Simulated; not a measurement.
# ZnO: freezing in a mode, part 2 of 2

The task, for ZnO: trace the energy along mode 8.

DFT PBE, scalar-relativistic, plane waves, PAW.

## (8) x = 0.175 Å

Contents of input.yaml:

```yaml
crystal:
  lattice:
    - [3.2794753211, 0.0, 0.0]
    - [-1.6397376605, 2.8401089392, 0.0]
    - [0.0, 0.0, 5.2931304626]
  atoms:
    - { symbol: Zn, position: [0.3187688612, 0.656004733, 0.0015026881] }
    - { symbol: Zn, position: [0.6521021945, 0.3226713997, 0.5015026881] }
    - { symbol: O, position: [0.3928511276, 0.710236716, 0.3805973119] }
    - { symbol: O, position: [0.726184461, 0.3769033827, 0.8805973119] }
basis:
  ecutwfc: 420
kpoints:
  mp_grid: { grid: [12, 12, 6] }
hamiltonian:
  xc: pbe
scf:
  occupations: { method: gaussian, width: 0.05 }
output:
  forces: true
  stress: true
  eigenvalues: true
```

The run is started by

```
$ dft run input.yaml --threads 2 --pin off --max-ram 5120MiB --backend cpu --events-out ev --progress --plain --runs-dir out
```

The log of the run:

```text
[... 31 lines left out ...]
SCF 1 converged in 6 iterations: F = -7773.372777 eV  dr2 = 9.05e-8
SCF converged after 6 iterations
Free energy (F): -7773.372777 eV
Harris-Foulkes:  -7773.372777 eV  (|F-HF|=9.52e-8)
Internal energy: -7773.372777 eV  (E = F + TS)
E sigma→0 (E₀):  -7773.372777 eV
Fermi energy:    7.146295 eV
--- Per-component energies (eV) ---
  E_band       = 48.984454
  E_kinetic    = 610.794255
  E_local      = -4070.211278  (includes V_loc(G=0)·N_el)
  E_nonlocal   = 1334.604501
  E_hartree    = 1670.638988
  E_xc         = -419.667774
  E_vxc        = -289.421132  (∫ρ·V_xc dr)
  E_paw        = -3979.686883  (= ΣΔE_a)
  E_vpaw       = -878.071932  (= ΣTr[D̂ρ^β])
  E_aug_tail   = 0.004216  (compensation charges beyond the density's cutoff)
  E_ewald      = -2919.848804
  E_smearing   = -0.000000  (= −TS)
  E_closure    = -0.000000  (closes the sum)
  Σ components = -7773.372777   (vs F -7773.372777, Δ=0.00e0)
--- Forces (eV/Å), atoms counted from 1 ---
  atom   1  Zn     1.81324262     1.12425605     0.55648682
  atom   2  Zn     0.42683194     1.10262241     0.35840285
  atom   3  O     -0.37497079    -1.10395578    -0.37197575
  atom   4  O     -1.86518133    -1.12300066    -0.54292796
  max |Σ_I F_I| component: 7.80e-5 eV/Å
--- Stress (GPa, compression-positive) ---
        5.067550       2.317736       4.197621
        2.317736       4.684569       4.166428
        4.197621       4.166428       0.598780
  P = ⅓ Tr σ = 3.4503 GPa (34.503 kbar)
--- Band table (eV; the first three rows and the last of 436) ---
  k-point 0: bands = ["-11.1666", "-10.4990", "0.8178", "0.9386", "1.1030", "1.2319", "1.3670", "1.5016", "2.1479", "2.1578", "2.3354", "2.3417", "2.7727", "5.9322", "5.9505", "6.5785", "6.7029", "6.7113", "7.5811", "11.8378", "14.7225", "19.2841"]
  k-point 1: bands = ["-11.1242", "-10.5461", "0.8001", "0.9188", "1.0665", "1.1920", "1.3557", "1.4620", "2.1626", "2.1732", "2.3272", "2.3345", "3.0647", "5.9481", "5.9767", "6.1055", "6.6387", "6.6742", "8.1902", "11.6124", "14.9287", "19.2383"]
  k-point 2: bands = ["-11.0068", "-10.6727", "0.7608", "0.8673", "1.0144", "1.1217", "1.3407", "1.4252", "2.2019", "2.2142", "2.3032", "2.3108", "3.7164", "5.2891", "6.0421", "6.0596", "6.5658", "6.6032", "9.1571", "11.0013", "15.5438", "17.9677"]
  k-point 435: bands = ["-10.4331", "-10.3931", "0.6511", "0.7344", "1.3820", "1.4716", "1.6779", "1.7732", "2.3031", "2.3145", "2.4121", "2.4654", "2.9420", "3.0887", "5.0509", "5.2153", "5.5643", "5.6999", "12.2380", "12.3753", "14.8613", "14.9016"]
```

Run time: 25 s. Hardware: 2 threads of Arm Neoverse V1, shared host; peak memory 0.69 GiB.

## (9) At x = 0.125 Å

Contents of input.yaml:

```yaml
crystal:
  lattice:
    - [3.2794753211, 0.0, 0.0]
    - [-1.6397376605, 2.8401089392, 0.0]
    - [0.0, 0.0, 5.2931304626]
  atoms:
    - { symbol: Zn, position: [0.3229301389, 0.6590509998, 0.0015026881] }
    - { symbol: Zn, position: [0.6562634723, 0.3257176665, 0.5015026881] }
    - { symbol: O, position: [0.3758460435, 0.6977881305, 0.3805973119] }
    - { symbol: O, position: [0.7091793769, 0.3644547972, 0.8805973119] }
basis:
  ecutwfc: 420
kpoints:
  mp_grid: { grid: [12, 12, 6] }
hamiltonian:
  xc: pbe
scf:
  occupations: { method: gaussian, width: 0.05 }
output:
  forces: true
  stress: true
  eigenvalues: true
  write_density: true
  write_potential: true
  elf: true
  volumetric_format: npy
```

The run is started by

```
$ dft run input.yaml --threads 2 --pin off --max-ram 5120MiB --backend cpu --events-out ev --progress --plain --runs-dir out
```

The log of the run:

```text
Warning: RAYON_NUM_THREADS=2 ignored (pool sized by the plan → 2); use --threads N
[... 9 set-up lines as earlier in the session ...]
Crystal: 4 atoms, lattice volume = 49.301 Å³
Basis set: ecut = 420 eV, 989 PW (Γ), exchange–correlation on 48×48×72 points (8 copies of the dense FFT grid, shifted against one another)
Bands: 22, of which v1, the nominal top of the filled ones, is band 18 counted from 1 (17 counted from 0)
[... 2 set-up lines as earlier in the session ...]
k-points: 436 of 864 (time reversal used)
[... 8 set-up lines as earlier in the session ...]
SCF iter   1: F=—  HF=-7773.533893 eV  |F-HF|=—  |Δ(HF+E_count)|=         —  Δρ=7.82e-4  dr2=1.14e-4  ethr=1.77e-3  ⟨swp⟩=6.0  Hψ=41894  notcnv=0
preconditioner: auto → Resta (q_TF=auto, 2.589 Å⁻¹)  ε∞=7.5  [insulator: Δε(μ)=0.818 eV  Ē_g=12.455 eV  σ=0.050 eV  W_gap=1.00  n_scr=22 (ndim 8)  ℏωp=31.7 eV  f_vac=0.039  D(μ)=0.00/eV (n_scr^D=0)  ε∞_Penn≈7.5]
SCF iter   2: F=—  HF=-7773.535428 eV  |F-HF|=—  |Δ(HF+E_count)|=   1.54e-3  Δρ=4.55e-4  dr2=4.05e-5  ethr=3.16e-7  ⟨swp⟩=3.1  Hψ=25721  notcnv=0
SCF iter   3: F=—  HF=-7773.535524 eV  |F-HF|=—  |Δ(HF+E_count)|=   9.64e-5  Δρ=2.72e-4  dr2=1.73e-5  ethr=1.13e-7  ⟨swp⟩=2.0  Hψ=16568  notcnv=0
SCF iter   4: F=—  HF=-7773.535564 eV  |F-HF|=—  |Δ(HF+E_count)|=   3.98e-5  Δρ=1.08e-4  dr2=2.77e-6  ethr=4.81e-8  ⟨swp⟩=2.0  Hψ=15673  notcnv=0
SCF iter   5: F=—  HF=-7773.535571 eV  |F-HF|=—  |Δ(HF+E_count)|=   7.24e-6  Δρ=3.11e-5  dr2=2.85e-7  ethr=7.69e-9  ⟨swp⟩=2.0  Hψ=16231  notcnv=0
SCF iter   6: F=—  HF=-7773.535572 eV  |F-HF|=—  |Δ(HF+E_count)|=   5.82e-7  Δρ=1.98e-5  dr2=1.44e-7  ethr=2.78e-10  ⟨swp⟩=9.2  Hψ=73730  notcnv=0
SCF iter   7: F=-7773.535572 eV  HF=-7773.535572 eV  |F-HF|=5.30e-9  |Δ(HF+E_count)|=   2.24e-8  Δρ=3.00e-6  dr2=3.77e-9  ethr=2.78e-10  ⟨swp⟩=7.9  Hψ=62707  notcnv=0
SCF 1 converged in 7 iterations: F = -7773.535572 eV  dr2 = 3.77e-9
SCF converged after 7 iterations
Free energy (F): -7773.535572 eV
Harris-Foulkes:  -7773.535572 eV  (|F-HF|=5.30e-9)
Internal energy: -7773.535572 eV  (E = F + TS)
E sigma→0 (E₀):  -7773.535572 eV
Fermi energy:    7.115204 eV
--- Per-component energies (eV) ---
  E_band       = 49.934139
  E_kinetic    = 610.419656
  E_local      = -4063.205789  (includes V_loc(G=0)·N_el)
  E_nonlocal   = 1334.914140
  E_hartree    = 1667.989173
  E_xc         = -419.488352
  E_vxc        = -289.197446  (∫ρ·V_xc dr)
  E_paw        = -3980.168894  (= ΣΔE_a)
  E_vpaw       = -878.979396  (= ΣTr[D̂ρ^β])
  E_aug_tail   = 0.004211  (compensation charges beyond the density's cutoff)
  E_ewald      = -2923.999717
  E_smearing   = -0.000000  (= −TS)
  E_closure    = -0.000000  (closes the sum)
  Σ components = -7773.535572   (vs F -7773.535572, Δ=0.00e0)
--- Forces (eV/Å), atoms counted from 1 ---
  atom   1  Zn     1.08679995     0.74592510     0.26263318
  atom   2  Zn     0.40198155     0.74048081     0.19177511
  atom   3  O     -0.37447161    -0.74083269    -0.19691105
  atom   4  O     -1.11432351    -0.74558696    -0.25751805
  max |Σ_I F_I| component: 2.08e-5 eV/Å
--- Stress (GPa, compression-positive) ---
        2.510947       1.179234       2.793909
        1.179234       2.412254       2.788231
        2.793909       2.788230       0.274862
  P = ⅓ Tr σ = 1.7327 GPa (17.327 kbar)
--- Band table (eV; the first three rows and the last of 436) ---
  k-point 0: bands = ["-11.1303", "-10.4620", "0.9562", "1.0345", "1.1598", "1.2568", "1.3672", "1.4828", "2.1911", "2.1965", "2.3809", "2.3849", "2.7355", "5.9467", "5.9532", "6.6127", "6.6955", "6.7069", "7.5234", "11.8308", "14.7535", "19.3553"]
  k-point 1: bands = ["-11.0878", "-10.5090", "0.9382", "1.0143", "1.1172", "1.2168", "1.3568", "1.4319", "2.2074", "2.2131", "2.3726", "2.3775", "3.0399", "5.9803", "5.9913", "6.0843", "6.6490", "6.6682", "8.1476", "11.6011", "14.9623", "19.3222"]
  k-point 2: bands = ["-10.9700", "-10.6359", "0.8872", "0.9467", "1.0760", "1.1543", "1.3379", "1.3860", "2.2497", "2.2561", "2.3477", "2.3530", "3.7061", "5.2858", "6.0882", "6.0927", "6.5541", "6.5717", "9.1234", "10.9823", "15.5789", "17.9923"]
  k-point 435: bands = ["-10.3888", "-10.3693", "0.7324", "0.7908", "1.4731", "1.5449", "1.6942", "1.7626", "2.3574", "2.3646", "2.4594", "2.4875", "2.9602", "3.0615", "5.1231", "5.2347", "5.4904", "5.5970", "12.2863", "12.3868", "14.8967", "14.9291"]
```

It took 38 s on 2 threads of Arm Neoverse V1, shared host; peak memory 0.68 GiB.

Density in a lattice plane of the grid's cell (edges 3.28 and 5.29 Å, at 0.326 of the third edge), which holds Zn and O.

Values in e/Å³, 12 rows by 8 columns:
```
 0.38  0.25  0.22  0.34  1.52  5.24  5.38  1.64
 0.28  0.12  0.11  0.27  1.34  4.72  4.88  1.44
 0.14  0.06  0.06  0.14  0.47  1.16  1.18  0.47
 0.09  0.05  0.05  0.12  0.31  0.58  0.49  0.23
 0.13  0.08  0.10  0.28  1.52  6.64  3.70  0.59
 0.19  0.15  0.18  0.45  4.48 31.68 15.34  1.09
 0.21  0.23  0.26  0.36  1.42  6.02  3.40  0.57
 0.15  0.20  0.22  0.19  0.26  0.44  0.35  0.17
 0.09  0.12  0.12  0.09  0.08  0.10  0.09  0.07
 0.08  0.11  0.10  0.08  0.06  0.06  0.06  0.07
 0.17  0.23  0.21  0.13  0.15  0.20  0.21  0.17
 0.31  0.36  0.32  0.25  0.53  1.22  1.28  0.59
```
Columns run along the first of these edges and rows up along the second, over one cell in 8 and 12 even steps from the bottom left corner. Atoms in the plane (fractional): Zn at (0.66, 0.50), O at (0.71, 0.88).

ELF in the same plane.

Ten even steps from ' ' (0.00) to '@' (0.80):
```
::........::**@@@@@@%%@@@@##
==........--##@@@@**++%%@@%%
++::......--##@@@@****%%@@%%
==..    ..--**@@@@@@@@@@@@##
::..      ::==**%%@@@@@@##++
..        ....::----==----::
..        ..................
..    ......::..      ......
..............          ....
..::::::::....          ....
..--====--....          ....
..--++++--::......    ......
::--++++==::....::::::......
..--====--::................
....::::::....    ..        
  ........                  
..........                  
................::----::::..
....::::....::==**####**==::
::..::::....==##@@@@@@@@%%==
```
Columns run along the first of these edges and rows up along the second, over one cell in 14 and 20 even steps from the bottom left corner. Atoms in the plane (fractional): Zn at (0.66, 0.50), O at (0.71, 0.88).

Both are smooth fields of the valence electrons: close to the nuclei they are not physical.

Maxima of ELF outside the ion cores: 0.84 in the shell around O, 0.6 Å from O.

## (10) At x = 0.075 Å

Contents of input.yaml:

```yaml
crystal:
  lattice:
    - [3.2794753211, 0.0, 0.0]
    - [-1.6397376605, 2.8401089392, 0.0]
    - [0.0, 0.0, 5.2931304626]
  atoms:
    - { symbol: Zn, position: [0.3270914167, 0.6620972665, 0.0015026881] }
    - { symbol: Zn, position: [0.66042475, 0.3287639332, 0.5015026881] }
    - { symbol: O, position: [0.3588409595, 0.685339545, 0.3805973119] }
    - { symbol: O, position: [0.6921742928, 0.3520062116, 0.8805973119] }
basis:
  ecutwfc: 420
kpoints:
  mp_grid: { grid: [12, 12, 6] }
hamiltonian:
  xc: pbe
scf:
  occupations: { method: gaussian, width: 0.05 }
output:
  forces: true
  stress: true
  eigenvalues: true
```

The run is started by

```
$ dft run input.yaml --threads 2 --pin off --max-ram 5120MiB --backend cpu --events-out ev --progress --plain --runs-dir out
```

The log of the run:

```text
Warning: RAYON_NUM_THREADS=2 ignored (pool sized by the plan → 2); use --threads N
[... 9 set-up lines as earlier in the session ...]
Crystal: 4 atoms, lattice volume = 49.301 Å³
Basis set: ecut = 420 eV, 989 PW (Γ), exchange–correlation on 48×48×72 points (8 copies of the dense FFT grid, shifted against one another)
Bands: 22, of which v1, the nominal top of the filled ones, is band 18 counted from 1 (17 counted from 0)
[... 2 set-up lines as earlier in the session ...]
k-points: 436 of 864 (time reversal used)
[... 8 set-up lines as earlier in the session ...]
SCF iter   1: F=—  HF=-7773.636224 eV  |F-HF|=—  |Δ(HF+E_count)|=         —  Δρ=6.73e-4  dr2=8.11e-5  ethr=1.77e-3  ⟨swp⟩=6.0  Hψ=41796  notcnv=0
preconditioner: auto → Resta (q_TF=auto, 2.589 Å⁻¹)  ε∞=7.5  [insulator: Δε(μ)=0.772 eV  Ē_g=12.457 eV  σ=0.050 eV  W_gap=1.00  n_scr=22 (ndim 8)  ℏωp=31.7 eV  f_vac=0.040  D(μ)=0.00/eV (n_scr^D=0)  ε∞_Penn≈7.5]
SCF iter   2: F=—  HF=-7773.637692 eV  |F-HF|=—  |Δ(HF+E_count)|=   1.47e-3  Δρ=4.25e-4  dr2=3.22e-5  ethr=2.25e-7  ⟨swp⟩=3.0  Hψ=25955  notcnv=0
SCF iter   3: F=—  HF=-7773.637764 eV  |F-HF|=—  |Δ(HF+E_count)|=   7.13e-5  Δρ=2.50e-4  dr2=1.39e-5  ethr=8.94e-8  ⟨swp⟩=2.0  Hψ=16568  notcnv=0
SCF iter   4: F=—  HF=-7773.637803 eV  |F-HF|=—  |Δ(HF+E_count)|=   3.89e-5  Δρ=9.99e-5  dr2=2.26e-6  ethr=3.86e-8  ⟨swp⟩=2.0  Hψ=15601  notcnv=0
SCF iter   5: F=—  HF=-7773.637812 eV  |F-HF|=—  |Δ(HF+E_count)|=   9.00e-6  Δρ=2.80e-5  dr2=1.93e-7  ethr=6.27e-9  ⟨swp⟩=2.0  Hψ=16700  notcnv=0
SCF iter   6: F=-7773.637812 eV  HF=-7773.637812 eV  |F-HF|=8.27e-9  |Δ(HF+E_count)|=   7.94e-7  Δρ=9.92e-6  dr2=3.69e-8  ethr=2.78e-10  ⟨swp⟩=5.3  Hψ=43438  notcnv=0
SCF 1 converged in 6 iterations: F = -7773.637812 eV  dr2 = 3.69e-8
SCF converged after 6 iterations
Free energy (F): -7773.637812 eV
Harris-Foulkes:  -7773.637812 eV  (|F-HF|=8.27e-9)
Internal energy: -7773.637812 eV  (E = F + TS)
E sigma→0 (E₀):  -7773.637812 eV
Fermi energy:    7.094211 eV
--- Per-component energies (eV) ---
  E_band       = 50.564585
  E_kinetic    = 610.174110
  E_local      = -4058.564469  (includes V_loc(G=0)·N_el)
  E_nonlocal   = 1335.129411
  E_hartree    = 1666.234089
  E_xc         = -419.368850
  E_vxc        = -289.048131  (∫ρ·V_xc dr)
  E_paw        = -3980.495353  (= ΣΔE_a)
  E_vpaw       = -879.599560  (= ΣTr[D̂ρ^β])
  E_aug_tail   = 0.004185  (compensation charges beyond the density's cutoff)
  E_ewald      = -2926.750936
  E_smearing   = -0.000000  (= −TS)
  E_closure    = 0.000000  (closes the sum)
  Σ components = -7773.637812   (vs F -7773.637812, Δ=0.00e0)
--- Forces (eV/Å), atoms counted from 1 ---
  atom   1  Zn     0.54569256     0.42528547     0.08781759
  atom   2  Zn     0.30437967     0.42461203     0.07268739
  atom   3  O     -0.29420699    -0.42465071    -0.07385235
  atom   4  O     -0.55585205    -0.42523330    -0.08671858
  max |Σ_I F_I| component: 6.60e-5 eV/Å
--- Stress (GPa, compression-positive) ---
        0.891650       0.423781       1.597984
        0.423781       0.879047       1.597560
        1.597982       1.597558       0.105250
  P = ⅓ Tr σ = 0.6253 GPa (6.253 kbar)
--- Band table (eV; the first three rows and the last of 436) ---
  k-point 0: bands = ["-11.1067", "-10.4377", "1.0659", "1.1151", "1.2135", "1.2612", "1.3560", "1.4420", "2.2207", "2.2228", "2.4120", "2.4136", "2.7106", "5.9548", "5.9564", "6.6274", "6.6990", "6.7083", "7.4799", "11.8260", "14.7743", "19.4194"]
  k-point 1: bands = ["-11.0641", "-10.4848", "1.0508", "1.1034", "1.1583", "1.2168", "1.3430", "1.3873", "2.2378", "2.2400", "2.4041", "2.4062", "3.0233", "6.0007", "6.0029", "6.0717", "6.6560", "6.6632", "8.1172", "11.5934", "14.9854", "19.3979"]
  k-point 2: bands = ["-10.9461", "-10.6118", "0.9855", "1.0104", "1.1346", "1.1730", "1.3162", "1.3378", "2.2818", "2.2842", "2.3790", "2.3812", "3.6992", "5.2823", "6.1252", "6.1256", "6.5383", "6.5442", "9.0999", "10.9692", "15.6038", "18.0126"]
  k-point 435: bands = ["-10.3611", "-10.3528", "0.7900", "0.8246", "1.5474", "1.6019", "1.6936", "1.7442", "2.3950", "2.3999", "2.4876", "2.4992", "2.9809", "3.0403", "5.1972", "5.2598", "5.4291", "5.5008", "12.3266", "12.3879", "14.9237", "14.9450"]
```

Run time: 25 s. Hardware: 2 threads of Arm Neoverse V1, shared host; peak memory 0.69 GiB.

## (11) At x = 0.025 Å

Contents of input.yaml:

```yaml
crystal:
  lattice:
    - [3.2794753211, 0.0, 0.0]
    - [-1.6397376605, 2.8401089392, 0.0]
    - [0.0, 0.0, 5.2931304626]
  atoms:
    - { symbol: Zn, position: [0.3312526945, 0.6651435333, 0.0015026881] }
    - { symbol: Zn, position: [0.6645860278, 0.3318102, 0.5015026881] }
    - { symbol: O, position: [0.3418358754, 0.6728909594, 0.3805973119] }
    - { symbol: O, position: [0.6751692087, 0.3395576261, 0.8805973119] }
basis:
  ecutwfc: 420
kpoints:
  mp_grid: { grid: [12, 12, 6] }
hamiltonian:
  xc: pbe
scf:
  occupations: { method: gaussian, width: 0.05 }
output:
  forces: true
  stress: true
  eigenvalues: true
```

The run is started by

```
$ dft run input.yaml --threads 2 --pin off --max-ram 5120MiB --backend cpu --events-out ev --progress --plain --runs-dir out
```

The log of the run:

```text
[... 31 lines left out ...]
SCF 1 converged in 6 iterations: F = -7773.687061 eV  dr2 = 6.95e-9
SCF converged after 6 iterations
Free energy (F): -7773.687061 eV
Harris-Foulkes:  -7773.687061 eV  (|F-HF|=1.39e-8)
Internal energy: -7773.687061 eV  (E = F + TS)
E sigma→0 (E₀):  -7773.687061 eV
Fermi energy:    7.083360 eV
--- Per-component energies (eV) ---
  E_band       = 50.878493
  E_kinetic    = 610.056077
  E_local      = -4056.257451  (includes V_loc(G=0)·N_el)
  E_nonlocal   = 1335.240440
  E_hartree    = 1665.362360
  E_xc         = -419.309540
  E_vxc        = -288.973942  (∫ρ·V_xc dr)
  E_paw        = -3980.661448  (= ΣΔE_a)
  E_vpaw       = -879.914241  (= ΣTr[D̂ρ^β])
  E_aug_tail   = 0.004163  (compensation charges beyond the density's cutoff)
  E_ewald      = -2928.121664
  E_smearing   = -0.000000  (= −TS)
  E_closure    = 0.000000  (closes the sum)
  Σ components = -7773.687061   (vs F -7773.687061, Δ=0.00e0)
--- Forces (eV/Å), atoms counted from 1 ---
  atom   1  Zn     0.15138985     0.13812644     0.00892882
  atom   2  Zn     0.12485610     0.13811879     0.00837365
  atom   3  O     -0.12371017    -0.13811777    -0.00843467
  atom   4  O     -0.15253277    -0.13812453    -0.00890890
  max |Σ_I F_I| component: 4.11e-5 eV/Å
--- Stress (GPa, compression-positive) ---
        0.106441       0.047064       0.519859
        0.047064       0.106287       0.519858
        0.519859       0.519857       0.033602
  P = ⅓ Tr σ = 0.0821 GPa (0.821 kbar)
--- Band table (eV; the first three rows and the last of 436) ---
  k-point 0: bands = ["-11.0952", "-10.4260", "1.1452", "1.1584", "1.2141", "1.3064", "1.3467", "1.3803", "2.2360", "2.2362", "2.4279", "2.4281", "2.6982", "5.9582", "5.9583", "6.6297", "6.7075", "6.7088", "7.4562", "11.8236", "14.7847", "19.4594"]
  k-point 1: bands = ["-11.0525", "-10.4731", "1.1337", "1.1638", "1.1869", "1.1997", "1.3292", "1.3380", "2.2535", "2.2537", "2.4203", "2.4206", "3.0151", "6.0091", "6.0091", "6.0673", "6.6595", "6.6603", "8.1014", "11.5894", "14.9971", "19.4597"]
  k-point 2: bands = ["-10.9345", "-10.6001", "1.0342", "1.0565", "1.1829", "1.1884", "1.2880", "1.2914", "2.2981", "2.2983", "2.3952", "2.3954", "3.6958", "5.2800", "6.1465", "6.1466", "6.5267", "6.5274", "9.0877", "10.9624", "15.6166", "18.0240"]
  k-point 435: bands = ["-10.3474", "-10.3452", "0.8243", "0.8357", "1.6028", "1.6283", "1.6941", "1.7183", "2.4154", "2.4173", "2.5009", "2.5036", "3.0018", "3.0213", "5.2634", "5.2824", "5.3915", "5.4195", "12.3575", "12.3781", "14.9414", "14.9488"]
```

It took 25 s on 2 threads of Arm Neoverse V1, shared host; peak memory 0.69 GiB.

## (12) The scan collected

All points in order; energies are free energies above the reference cell:

| x (Å) | ΔE (meV/cell) | force along the mode (eV/Å) | pressure (GPa) | gap on the mesh (eV) |
| --- | --- | --- | --- | --- |
| -0.200 | 427.9 | 4.686 | 4.6 | 0.89 |
| -0.100 | 99.4 | 2.038 | 1.1 | 0.79 |
| 0.000 | 0.0 | 0.000 | 0.0 | 0.74 |
| 0.025 | 6.1 | -0.486 | 0.1 | 0.75 |
| 0.050 | 24.4 | -0.982 | 0.3 | 0.76 |
| 0.075 | 55.3 | -1.496 | 0.6 | 0.77 |
| 0.125 | 157.6 | -2.619 | 1.7 | 0.82 |
| 0.150 | 230.8 | -3.246 | 2.5 | 0.84 |
| 0.175 | 320.4 | -3.932 | 3.5 | 0.87 |

Not run, since symmetry makes them alike: 0.200 repeats -0.200, -0.150 repeats 0.150, 0.100 repeats -0.100, -0.050 repeats 0.050. Energy, pressure and gap are the same there.

## (13) Results

This closing draws on all 2 parts.

| quantity | value |
| --- | --- |
| harmonic wavenumber of the mode | 364 cm⁻¹ |
| the same from the force at an amplitude of 0.025 Å | 364 cm⁻¹ |

In words: The force at the smallest amplitude gives 364 cm⁻¹ against 364 cm⁻¹ from the phonon run, so the curve is close to a parabola there. The undisturbed cell stays the lowest of the sampled points. The gap on the mesh stays between 0.74 and 0.89 eV.
